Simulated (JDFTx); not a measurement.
# GaPPt5 (P4/mmm) in JDFTx: reference runs

How does GaPPt5 come out in PBEsol? The cell is run as given.

Program: JDFTx 1.7.0 (patched build). These are calculated values, not measurements. Logs are shortened: lines on timing, memory, paths and dates and some standing lists are left out, and cuts for length are marked. The log counts tension as positive stress, the text compression.

**1. The structure**

Symmetry: P4/mmm, No. 123, tetragonal system. Conventional cell: a = 3.918 Å, b = 3.918 Å, c = 6.885 Å, α = 90.00°, β = 90.00°, γ = 90.00°. Pt (site symmetry 4/mmm) has 4 Ga at 2.77 Å and 8 Pt at 2.80 Å as nearest neighbours. Around Pt (site symmetry 2mm) lie 2 P at 2.43 Å and 6 Pt at 2.77 to 2.80 Å and 2 Ga at 2.80 Å. Around Ga (site symmetry 4/mmm) lie 12 Pt at 2.77 to 2.80 Å. P (site symmetry 4/mmm) is surrounded by 8 Pt at 2.43 Å.

The cell comes from a database or a generator and needn't be the stable form of this composition.

**2. Single point, PBEsol**

GaPPt5.in reads:

```
lattice \
    7.4032484379     0.0000000000     0.0000000000 \
    0.0000000000     7.4032484379     0.0000000000 \
    0.0000000000     0.0000000000    13.0100045281
coords-type Lattice
ion Pt     0.0000000000     0.0000000000     0.0000000000 1
ion Pt     0.5000000000     0.0000000000     0.7100818700 1
ion Pt     0.5000000000     0.0000000000     0.2899181300 1
ion Pt     0.0000000000     0.5000000000     0.7100818700 1
ion Pt     0.0000000000     0.5000000000     0.2899181300 1
ion Ga     0.5000000000     0.5000000000     0.0000000000 1
ion P      0.0000000000     0.0000000000     0.5000000000 1

ion-species pseudo/Pt.upf
ion-species pseudo/Ga.upf
ion-species pseudo/P.upf
elec-cutoff 42 336
elec-ex-corr gga-PBEsol
kpoint-folding 7 7 4
elec-smearing Fermi 0.0018374661
elec-n-bands 67
electronic-SCF nIterations 100 energyDiffThreshold 1e-09
electronic-minimize nIterations 30 energyDiffThreshold 1e-7
converge-empty-states yes
forces-output-coords Cartesian

dump-name run.$VAR
dump End Ecomponents EigStats BandEigs Kpoints Forces Stress
```

Potentials or basis: PseudoDojo-SR-PBEsol-0.4.1-standard with smoothed tails.

Run with:

```sh
$ jdftx -c 1 -i GaPPt5.in -o GaPPt5.out
```

The program printed:

```text
*************** JDFTx 1.7.0 (patched build) ***************

Input parsed successfully to the following command list (including defaults):
[... the input with its defaults ...]

---------- Setting up symmetries ----------

Found 16 point-group symmetries of the bravais lattice
Found 16 space-group symmetries with basis
Applied RMS atom displacement 0 bohrs to make symmetries exact.

---------- Initializing the Grid ----------
R =
[      7.40325            0            0  ]
[            0      7.40325            0  ]
[            0            0        13.01  ]
unit cell volume = 713.053
G =
[   0.848707          0          0  ]
[          0   0.848707          0  ]
[          0          0    0.48295  ]
Minimum fftbox size, Smin = [  64  64  108  ]
Chosen fftbox size, S = [  64  64  108  ]

---------- Initializing tighter grid for wavefunction operations ----------
R =
[      7.40325            0            0  ]
[            0      7.40325            0  ]
[            0            0        13.01  ]
unit cell volume = 713.053
G =
[   0.848707          0          0  ]
[          0   0.848707          0  ]
[          0          0    0.48295  ]
Minimum fftbox size, Smin = [  44  44  76  ]
Chosen fftbox size, S = [  48  48  80  ]

---------- Exchange Correlation functional ----------
Initalized PBEsol GGA exchange.
Initalized PBEsol GGA correlation.

---------- Setting up pseudopotentials ----------
Width of ionic core gaussian charges (only for fluid interactions / plotting) set to 0

Reading pseudopotential file 'pseudo/Pt.upf':
  'Pt' pseudopotential, 'PBESOL' functional
  Generated using ONCVPSP code by D. R. Hamann
  18 valence electrons, 4 orbitals, 8 projectors, 1001 radial grid points, with lMax = 3
    5S    l: 0   occupation:  2.0   eigenvalue: -3.744084
    5P    l: 1   occupation:  6.0   eigenvalue: -2.059473
    5D    l: 2   occupation:  9.0   eigenvalue: -0.226650
    6S    l: 0   occupation:  1.0   eigenvalue: -0.209389
  Core radius for overlap checks: 1.88 bohrs.

Reading pseudopotential file 'pseudo/Ga.upf':
  'Ga' pseudopotential, 'PBESOL' functional
  Generated using ONCVPSP code by D. R. Hamann
  13 valence electrons, 3 orbitals, 6 projectors, 1001 radial grid points, with lMax = 2
    3D    l: 2   occupation: 10.0   eigenvalue: -0.704192
    4S    l: 0   occupation:  2.0   eigenvalue: -0.329374
    4P    l: 1   occupation:  1.0   eigenvalue: -0.094479
  Core radius for overlap checks: 1.84 bohrs.

Reading pseudopotential file 'pseudo/P.upf':
  'P' pseudopotential, 'PBESOL' functional
  Generated using ONCVPSP code by D. R. Hamann
  5 valence electrons, 2 orbitals, 6 projectors, 1001 radial grid points, with lMax = 2
    3S    l: 0   occupation:  2.0   eigenvalue: -0.511448
    3P    l: 1   occupation:  3.0   eigenvalue: -0.201377
  Core radius for overlap checks: 1.66 bohrs.

Initialized 3 species with 7 total atoms.

Folded 1 k-points by 7x7x4 to 196 k-points.

---------- Setting up k-points, bands, fillings ----------
Reduced to 30 k-points under symmetry.
Computing the number of bands and number of electrons
Calculating initial fillings.
nElectrons: 108.000000   nBands: 67   nStates: 30

----- Setting up reduced wavefunction bases (one per k-point) -----
average nbasis = 9269.056 , ideal nbasis = 9270.220

---------- Setting up ewald sum ----------
Optimum gaussian width for ewald sums = 2.576921 bohr.
Real space sum over 847 unit cells with max indices [  5  5  3  ]
Reciprocal space sum over 3211 terms with max indices [  6  6  9  ]

---------- Allocating electronic variables ----------
Initializing wave functions:  linear combination of atomic orbitals
Note: number of bands (67) exceeds available atomic orbitals (63)
Pt pseudo-atom occupations:   s ( 2 0 )  p ( 6 )  d ( 10 )
Ga pseudo-atom occupations:   s ( 2 )  p ( 1 )  d ( 10 )
P pseudo-atom occupations:   s ( 2 )  p ( 3 )
	FillingsUpdate:  mu: +0.730403497  nElectrons: 108.000000
LCAOMinimize: Iter:   0  F: -679.1586318977388146  |grad|_K:  4.527e-03  alpha:  1.000e+00
	FillingsUpdate:  mu: +0.805487460  nElectrons: 108.000000
LCAOMinimize: Iter:   1  F: -679.6715537226920105  |grad|_K:  1.640e-03  alpha:  4.309e-01  linmin:  5.733e-02  cgtest: -4.278e-01
	FillingsUpdate:  mu: +0.805786015  nElectrons: 108.000000
[... 13 lines of inner loops ...]
LCAOMinimize: Iter:   8  F: -679.7045979588889395  |grad|_K:  7.504e-07  alpha:  4.571e-01  linmin: -4.641e-05  cgtest:  3.584e-03
	FillingsUpdate:  mu: +0.794223467  nElectrons: 108.000000
LCAOMinimize: Iter:   9  F: -679.7045979783871417  |grad|_K:  4.911e-07  alpha:  5.142e-01  linmin:  4.726e-06  cgtest: -2.369e-04
LCAOMinimize: Converged (|Delta F|<1.000000e-06 for 2 iters).

-------- Electronic minimization -----------
Will mix electronic density at each iteration.
	FillingsUpdate:  mu: +0.794223467  nElectrons: 108.000000
	FillingsUpdate:  mu: +0.779167011  nElectrons: 108.000000
SCF: Cycle:  0   F: -680.016665872098883   dF: -3.121e-01   |Residual|: 2.841e-01   |deigs|: 7.612e-02
	FillingsUpdate:  mu: +0.754915626  nElectrons: 108.000000
SCF: Cycle:  1   F: -680.117741256561885   dF: -1.011e-01   |Residual|: 6.958e-02   |deigs|: 3.234e-02
	FillingsUpdate:  mu: +0.755701109  nElectrons: 108.000000
SCF: Cycle:  2   F: -680.121218241981410   dF: -3.477e-03   |Residual|: 3.484e-02   |deigs|: 4.543e-03
	FillingsUpdate:  mu: +0.755222587  nElectrons: 108.000000
SCF: Cycle:  3   F: -680.121241560225940   dF: -2.332e-05   |Residual|: 1.371e-02   |deigs|: 2.688e-03
	FillingsUpdate:  mu: +0.755180220  nElectrons: 108.000000
SCF: Cycle:  4   F: -680.121744641787359   dF: -5.031e-04   |Residual|: 4.698e-03   |deigs|: 1.228e-03
	FillingsUpdate:  mu: +0.755093501  nElectrons: 108.000000
SCF: Cycle:  5   F: -680.121777935845330   dF: -3.329e-05   |Residual|: 1.046e-03   |deigs|: 3.460e-04
	FillingsUpdate:  mu: +0.755164819  nElectrons: 108.000000
SCF: Cycle:  6   F: -680.121778949244913   dF: -1.013e-06   |Residual|: 3.359e-04   |deigs|: 8.622e-05
	FillingsUpdate:  mu: +0.755156543  nElectrons: 108.000000
SCF: Cycle:  7   F: -680.121779086140918   dF: -1.369e-07   |Residual|: 7.401e-05   |deigs|: 2.553e-05
	FillingsUpdate:  mu: +0.755154613  nElectrons: 108.000000
SCF: Cycle:  8   F: -680.121779114629248   dF: -2.849e-08   |Residual|: 2.142e-05   |deigs|: 8.185e-06
	FillingsUpdate:  mu: +0.755155635  nElectrons: 108.000000
SCF: Cycle:  9   F: -680.121779123983856   dF: -9.355e-09   |Residual|: 6.392e-06   |deigs|: 4.693e-06
	FillingsUpdate:  mu: +0.755155885  nElectrons: 108.000000
SCF: Cycle: 10   F: -680.121779127639684   dF: -3.656e-09   |Residual|: 5.447e-06   |deigs|: 4.063e-06
	FillingsUpdate:  mu: +0.755155812  nElectrons: 108.000000
SCF: Cycle: 11   F: -680.121779129082029   dF: -1.442e-09   |Residual|: 2.913e-06   |deigs|: 3.659e-06
	FillingsUpdate:  mu: +0.755155844  nElectrons: 108.000000
SCF: Cycle: 12   F: -680.121779129653760   dF: -5.717e-10   |Residual|: 9.493e-07   |deigs|: 3.281e-06
	FillingsUpdate:  mu: +0.755155817  nElectrons: 108.000000
SCF: Cycle: 13   F: -680.121779129892502   dF: -2.387e-10   |Residual|: 1.408e-06   |deigs|: 8.003e-06
SCF: Converged (|Delta E|<1.000000e-09 for 2 iters).

Setting wave functions to eigenvectors of Hamiltonian
Converging empty states (this may take a while): |deigs|: 4.920e-05

# Stress tensor in Cartesian coordinates [Eh/a0^3]:
[  0.000127799            0            0  ]
[            0  0.000127799            0  ]
[            0            0  0.000126516  ]

# Ionic positions in lattice coordinates:
ion Pt   0.000000000000000   0.000000000000000   0.000000000000000 1
ion Pt   0.500000000000000   0.000000000000000   0.710081870000000 1
ion Pt   0.500000000000000   0.000000000000000   0.289918130000000 1
ion Pt   0.000000000000000   0.500000000000000   0.710081870000000 1
ion Pt   0.000000000000000   0.500000000000000   0.289918130000000 1
ion Ga   0.500000000000000   0.500000000000000   0.000000000000000 1
ion P   0.000000000000000   0.000000000000000   0.500000000000000 1

# Forces in Cartesian coordinates:
force Pt  -0.000000000000000   0.000000000000000   0.000000000000000 1
force Pt   0.000000000000000   0.000000000000000  -0.001206567817267 1
force Pt   0.000000000000000  -0.000000000000000   0.001206567817267 1
force Pt   0.000000000000000  -0.000000000000000  -0.001206567817269 1
force Pt   0.000000000000000  -0.000000000000000   0.001206567817269 1
force Ga  -0.000000000000000   0.000000000000000   0.000000000000000 1
force P  -0.000000000000000  -0.000000000000000   0.000000000000000 1

# Energy components:
   Eewald =     -535.2037663576862769
       EH =      132.3046006701224826
     Eloc =     -446.6380319405804471
      Enl =        2.2215715941396841
      Exc =     -141.2038704116728809
 Exc_core =       56.0584967783904062
       KE =      252.3395131969077454
-------------------------------------
     Etot =     -680.1214864703790681
       TS =        0.0002926595133936
-------------------------------------
        F =     -680.1217791298925022

IonicMinimize: Iter:   0  F: -680.121779129892502  |grad|_K:  5.266e-04
IonicMinimize: None of the convergence criteria satisfied after 0 iterations.

#--- Lowdin population analysis ---
# oxidation-state Pt +0.250 +0.278 +0.278 +0.278 +0.278
# oxidation-state Ga -0.538
# oxidation-state P -0.039

Dumping 'run.eigStats' ...
	eMin: -2.884776 at state 0 ( [ +0.000000 +0.000000 +0.000000 ] spin 0 )
	HOMO: +0.745437 at state 24 ( [ +0.285714 +0.428571 +0.000000 ] spin 0 )
	mu  : +0.755156
	LUMO: +0.755710 at state 0 ( [ +0.000000 +0.000000 +0.000000 ] spin 0 )
	eMax: +1.124780 at state 27 ( [ +0.428571 +0.428571 +0.000000 ] spin 0 )
	HOMO-LUMO gap: +0.010273
	Optical gap  : +0.014108 at state 2 ( [ +0.000000 +0.000000 +0.500000 ] spin 0 )
Done!
[note: the HOMO, LUMO and gaps printed at the end count levels as full or empty at half filling, so they show a gap where a level is partly filled]
```

Wall time 9.7 min (1 thread of Intel Xeon 6975P-C (Granite Rapids), shared host); peak memory 1.2 GiB.

What came out:

```
Free energy            : -18507.0564 eV
Pressure               : -3.7 GPa
Largest force          : 0.062 eV/Å
Band gap on the k mesh : none (metal or under the smearing width)
```

Forces on the atoms (eV/Å):
```
Pt   0.000  0.000  0.000
Pt   0.000  0.000 -0.062
Pt   0.000  0.000  0.062
Pt   0.000  0.000 -0.062
Pt   0.000  0.000  0.062
Ga   0.000  0.000  0.000
P    0.000  0.000  0.000
```

Spin-orbit coupling is left out, which matters for the levels of Pt.
